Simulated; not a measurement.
# NaScSe2: response to strain, part 2 of 2

NaScSe2 is deformed so: equal xx and yy strain of -2 %. What stress and forces result, by LAPW, PAW and all-electron datasets made for the crystal?

DFT PBEsol; a database cell (COD). «Crystal datasets» are all-electron PAW datasets made for this crystal. Earlier steps stand in the parts before.

## (5) All-electron PAW on datasets made for the crystal

input.yaml reads:

```yaml
crystal:
  lattice:
    - [1.9203589661, 1.108719766, 6.90267]
    - [-1.9203589661, 1.108719766, 6.90267]
    - [0.0, -2.217439532, 6.90267]
  atoms:
    - { symbol: Na, position: [0.0, 0.0, 0.0] }
    - { symbol: Sc, position: [0.5, 0.5, 0.5] }
    - { symbol: Se, position: [0.23958, 0.23958, 0.23958] }
    - { symbol: Se, position: [0.76042, 0.76042, 0.76042] }
kpoints:
  mp_grid: { grid: [7, 7, 7] }
scf:
  occupations: { method: fermi_dirac, width: 0.02 }
hamiltonian:
  xc: pbesol
  pseudopotentials: { kind: all_electron, datasets: crystal }
output:
  forces: true
  stress: true
  eigenvalues: true
  efg: { contact_densities: true }
```

The run is started by

```console
dft run input.yaml --threads 1 --pin off --max-ram 4096MiB --backend cpu --events-out ev --progress --plain --runs-dir out
```

The log of the run:

```text
basis.fft_grid_basis auto: the FFT boxes are laid along the combinations [[1, 0, -1], [0, 1, -1], [0, 0, 1]] of the cell's own vectors, 3.841, 3.841 and 7.250 Å long. The dense box has 24×24×45 points. Along the cell's own vectors, as sized, it would have 45×45×45, 3.52 times as many. Of the 12 symmetry operations that the crystal satisfies within crystal.symmetry.tolerance (time reversal apart; of a slab, those that keep its plane) the dense box along the cell's own vectors carries 12, and the one as laid loses 8 of those. basis.fft_grid_basis: typed keeps the cell's own vectors: state it where this run's energies or levels are differenced outside the engine with another run's, or held beside a run that keeps those vectors.
hamiltonian.pseudopotentials.datasets: crystal makes datasets for this crystal and solves the spheres of its atoms anew in each pass: cutoff 320.0 eV, the density's 1280.0 eV; for an error of 0.50 meV an atom under PBE, 2.0 meV for the cell; an energy difference from a run of another recipe may be off by several times the error for the cell, under r2SCAN by more, where some 0.1 meV an atom stays at smaller errors; Na in spheres of 1.376 Å, 9 of its electrons in bands; Sc in spheres of 1.302 Å, 11 of its electrons in bands; Se in spheres of 1.376 Å, 16 of its electrons in bands
Engine: dft
Pseudopotentials: kind: all_electron
Pseudopotential: Na, paw, valence charge 9, recommended cutoff 320 eV (normal), Koelling and Harmon's equation, gaussian nucleus
Pseudopotential: Sc, paw, valence charge 11, recommended cutoff 320 eV (normal), Koelling and Harmon's equation, gaussian nucleus
Pseudopotential: Se, paw, valence charge 16, recommended cutoff 320 eV (normal), Koelling and Harmon's equation, gaussian nucleus
Functional definition: PBEsol
  exchange = pbesol_x
  correlation = pbesol_c
Crystal: 4 atoms, lattice volume = 88.181 Å³
Basis set: ecut = 320 eV, 1179 PW (Γ), FFT grids on a1−a3, a2−a3, a3, exchange–correlation on 48×48×90 points (8 copies of the dense FFT grid, shifted against one another)
Bands: 32, of which v1, the nominal top of the filled ones, is band 26 counted from 1 (25 counted from 0)
Symmetry: 12 space group operations
Space group: R-3m (ITA 166), of the structure as read, at distance tolerance 4.5e-5 Å
k-points: 44 of 343
Non-local potential: Na, projectors of the file, l = 0: 2, l = 1: 2
Non-local potential: Sc, projectors of the file, l = 0: 2, l = 1: 2, l = 2: 2
Non-local potential: Se, projectors of the file, l = 0: 1, l = 1: 1, l = 2: 3
PAW form: soft (Blöchl's): semilocal exchange-correlation on the pseudo side does not see the compensation charge
PAW one-centre angular grid: Na, 110 points (default); XC on its mesh's 2019 points in the sphere
PAW one-centre angular grid: Sc, 590 points (default); XC on its mesh's 1939 points in the sphere
PAW one-centre angular grid: Se, 590 points (default); XC on its mesh's 1903 points in the sphere
Initial density: superposition of atomic densities (neutral atoms: chi_scale 0, normalization atom)
Initial wavefunctions: pseudopotential atomic-orbital guess
Functional: x = pbesol(κ = 0.804, μ = 0.12345679012345678), c = pbesol(β = 0.046)
iter 1 solved again at ethr=4.15e-3 eV; its pass at ethr=1.00e-1 eV (dr2=2.16e0 eV) is discarded
SCF iter   1: F=—  HF=-157349.185432 eV  |F-HF|=—  |Δ(HF+E_count)|=         —  Δρ=3.56e-2  dr2=2.07e0  ethr=4.15e-3  ⟨swp⟩=5.6  Hψ=7020  notcnv=0
preconditioner: auto → Resta (q_TF=auto, 2.498 Å⁻¹)  ε∞=4.2  [insulator: Δε(μ)=1.907 eV  Ē_g=8.842 eV  σ=0.020 eV  W_gap=1.00  n_scr=28 (ndim 8)  ℏωp=15.8 eV  f_vac=0.000  D(μ)=0.00/eV (n_scr^D=0)  ε∞_Penn≈4.2]
SCF iter   2: F=—  HF=-157348.734333 eV  |F-HF|=—  |Δ(HF+E_count)|=   4.51e-1  Δρ=1.54e-2  dr2=4.11e-1  ethr=3.98e-3  ⟨swp⟩=4.3  Hψ=3508  notcnv=0  defer=1
SCF iter   3: F=—  HF=-157348.653133 eV  |F-HF|=—  |Δ(HF+E_count)|=   8.12e-2  Δρ=6.29e-3  dr2=5.58e-2  ethr=7.91e-4  ⟨swp⟩=4.0  Hψ=3665  notcnv=0  defer=5
SCF iter   4: F=—  HF=-157348.646866 eV  |F-HF|=—  |Δ(HF+E_count)|=   6.27e-3  Δρ=2.61e-3  dr2=9.48e-3  ethr=1.07e-4  ⟨swp⟩=4.5  Hψ=3624  notcnv=0  defer=6
iter 5 solved again at ethr=1.64e-6 eV; its pass at ethr=1.82e-5 eV (dr2=8.55e-4 eV) is discarded
SCF iter   5: F=—  HF=-157348.650115 eV  |F-HF|=—  |Δ(HF+E_count)|=   3.25e-3  Δρ=7.43e-4  dr2=8.60e-4  ethr=1.64e-6  ⟨swp⟩=2.5  Hψ=6747  notcnv=0  defer=2
SCF iter   6: F=—  HF=-157348.650122 eV  |F-HF|=—  |Δ(HF+E_count)|=   6.85e-6  Δρ=2.06e-4  dr2=4.63e-5  ethr=1.64e-6  ⟨swp⟩=3.0  Hψ=2842  notcnv=0  defer=2
SCF iter   7: F=—  HF=-157348.650134 eV  |F-HF|=—  |Δ(HF+E_count)|=   1.23e-5  Δρ=1.12e-4  dr2=1.13e-5  ethr=8.91e-8  ⟨swp⟩=3.0  Hψ=3058  notcnv=0
SCF iter   8: F=—  HF=-157348.650138 eV  |F-HF|=—  |Δ(HF+E_count)|=   3.30e-6  Δρ=2.48e-5  dr2=9.02e-7  ethr=2.17e-8  ⟨swp⟩=3.0  Hψ=2762  notcnv=0
SCF iter   9: F=-157348.650138 eV  HF=-157348.650138 eV  |F-HF|=2.86e-8  |Δ(HF+E_count)|=   1.26e-7  Δρ=8.23e-6  dr2=9.74e-8  ethr=1.73e-9  ⟨swp⟩=3.2  Hψ=2960  notcnv=0
SCF 1 converged in 9 iterations: F = -157348.650138 eV  dr2 = 9.74e-8
  Residual-converged pass: ⟨swp⟩=4.4  Hψ=4508  notcnv=0  max |occ|·‖R‖ = 6.5e-6 eV (tolerance 6.7e-6 eV)  dr2=8.93e-8  dr2_onsite=2.76e-8  max |Δocc| = 5.9e-17
SCF converged after 9 iterations
Free energy (F): -157348.650138 eV
Harris-Foulkes:  -157348.650138 eV  (|F-HF|=2.86e-8)
Internal energy: -157348.650138 eV  (E = F + TS)
E sigma→0 (E₀):  -157348.650138 eV
Past the cutoff: the bands carry plane waves up to 1.75 times it, of which those up to 1.5 times it add -0.000449 eV an atom, each by itself; the spheres take 0.000342 eV an atom off the energy for waves past 1.75 times it
By the cutoff:   a pressure is off by up to 0.007 GPa (1.2 times the spheres' own share and the shells' term, over an atom's volume, and 0.004 GPa: a bound that held against runs at twice the plane waves)
Past the cutoffs: a stress includes 0.0016 GPa for waves and charges beyond them, in addition to the slope of what the spheres take
In the spheres:  the bands' charges fall short by 6.8e-7 e at most (sound up to 1e-3)
Fermi energy:    8.617922 eV
--- Per-component energies (eV) ---
  The terms above E_closure are by the made datasets' own strengths, without shells solved beside the bands.
--- Forces (eV/Å), atoms counted from 1 ---
  atom   1  Na    -0.00000000     0.00000000    -0.00000000
  atom   2  Sc    -0.00000000     0.00000000     0.00000000
  atom   3  Se     0.00000000    -0.00000000     0.07008694
  atom   4  Se    -0.00000000     0.00000000    -0.07008694
  max |Σ_I F_I| component: 1.16e-18 eV/Å
--- Stress (GPa, compression-positive) ---
        1.463276       0.000000       0.000000
        0.000000       1.463276      -0.000000
        0.000000      -0.000000       0.453375
  P = ⅓ Tr σ = 1.1266 GPa (11.266 kbar)
--- PAW observables at the nuclei: V_zz in 10²¹ V/m², potentials from the cell's mean, atoms counted from 1 ---
  atom   1  Na V_zz =    -0.271421   η = 0.0000   by run symmetry: allowed
            electrostatic potential = -978.377652 V   contact ρ = 5879.118440 e/Å³
  atom   2  Sc V_zz =    -0.291248   η = 0.0000   by run symmetry: allowed
            electrostatic potential = -2365.241519 V   contact ρ = 48471.959569 e/Å³
  atom   3  Se V_zz =    +0.714970   η = 0.0000   by run symmetry: allowed
            electrostatic potential = -4708.200694 V   contact ρ = 262455.809283 e/Å³
  atom   4  Se V_zz =    +0.714970   η = 0.0000   by run symmetry: allowed
            electrostatic potential = -4708.200694 V   contact ρ = 262455.809283 e/Å³
--- Band table (eV; the first three rows and the last of 44) ---
  k-point 0: bands = ["-42.9998", "-41.1788", "-38.4917", "-38.4917", "-38.4917", "-38.4917", "-38.4865", "-38.4864", "-38.4835", "-38.4835", "-38.4833", "-38.4833", "-19.9056", "-19.8602", "-19.8602", "-15.0905", "-15.0870", "-15.0870", "-4.8207", "-3.8982", "3.6845", "6.2336", "6.2336", "7.4444", "8.0724", "8.0724", "9.9478", "9.9478", "10.0649"]
  k-point 1: bands = ["-42.9997", "-41.1779", "-38.4917", "-38.4917", "-38.4916", "-38.4914", "-38.4864", "-38.4863", "-38.4835", "-38.4834", "-38.4833", "-38.4832", "-19.9019", "-19.8759", "-19.8636", "-15.0919", "-15.0893", "-15.0881", "-4.6650", "-3.8652", "3.9281", "5.6946", "6.2584", "6.8765", "7.5556", "7.6713", "9.8956", "10.2867", "10.3299"]
  k-point 2: bands = ["-42.9993", "-41.1761", "-38.4918", "-38.4917", "-38.4915", "-38.4908", "-38.4863", "-38.4862", "-38.4835", "-38.4833", "-38.4832", "-38.4830", "-19.9113", "-19.8933", "-19.8712", "-15.1028", "-15.0906", "-15.0865", "-4.2805", "-3.7879", "4.4960", "4.9876", "5.2914", "6.2768", "7.0486", "7.1190", "9.6332", "10.7404", "10.7842"]
  k-point 43: bands = ["-42.9997", "-41.1779", "-38.4918", "-38.4917", "-38.4916", "-38.4914", "-38.4864", "-38.4863", "-38.4835", "-38.4834", "-38.4833", "-38.4832", "-19.9019", "-19.8759", "-19.8636", "-15.0919", "-15.0895", "-15.0881", "-4.5538", "-4.0126", "4.6998", "5.2039", "6.3005", "6.7066", "6.9069", "7.5883", "9.8615", "10.3162", "10.7203"]
```

Run time: 18 s. Hardware: 1 thread of Intel Xeon Platinum 8488C (Sapphire Rapids), shared host; peak memory 0.84 GiB.

This run gives: pressure 1.13 GPa; gap on the k mesh 1.10 eV (an odd mesh misses the zone boundary); largest force 0.070 eV/Å; Vzz Na1 -0.27 (η = 0.00), Sc2 -0.29 (η = 0.00), Se3 0.71 (η = 0.00) (10²¹ V/m²).

## (6) Side by side

Stress (GPa, compression positive):

```csv
method,xx,yy,zz,yz,xz,xy
LAPW,1.47,1.47,0.46,0.00,0.00,0.00
PAW,1.46,1.46,0.45,0.00,0.00,0.00
crystal datasets,1.46,1.46,0.45,0.00,0.00,0.00
```

Forces (eV/Å):

```csv
atom,LAPW x,LAPW y,LAPW z,PAW x,PAW y,PAW z,crystal datasets x,crystal datasets y,crystal datasets z
Na1,0.000,0.000,0.000,0.000,0.000,0.000,0.000,0.000,0.000
Sc2,0.000,0.000,0.000,0.000,0.000,0.000,0.000,0.000,0.000
Se3,0.000,0.000,0.070,0.000,0.000,0.070,0.000,0.000,0.070
Se4,0.000,0.000,-0.070,0.000,0.000,-0.070,0.000,0.000,-0.070
```

| method | pressure (GPa) | gap on the k mesh (eV) | largest force (eV/Å) | Vzz Na1 (10²¹ V/m²) | Vzz Sc2 (10²¹ V/m²) | Vzz Se3 (10²¹ V/m²) | SCF cycles, all passes |
| --- | --- | --- | --- | --- | --- | --- | --- |
| LAPW | 1.13 | 1.10 | 0.070 | – | – | – | 10 |
| PAW | 1.12 | 1.10 | 0.070 | -0.27 | -0.31 | 0.71 | 7 |
| crystal datasets | 1.13 | 1.10 | 0.070 | -0.27 | -0.29 | 0.71 | 9 |

## (7) Summary of results

What follows sums up all 2 parts.

| quantity | value |
| --- | --- |
| pressure | LAPW 1.13, PAW 1.12, crystal datasets 1.13 GPa |
| largest shear or deviatoric stress (LAPW) | 0.67 GPa |

What this shows: The largest part of the stress beyond the pressure is 0.67 GPa in size, in the zz component; the atoms are carried along and not relaxed. No run of the undeformed cell stands beside it, so the pressure holds what the given cell had before the change. PAW: stress within 0.01 GPa of LAPW, forces within 1 meV/Å. Crystal datasets: stress within 0.01 GPa of LAPW, forces within 1 meV/Å.
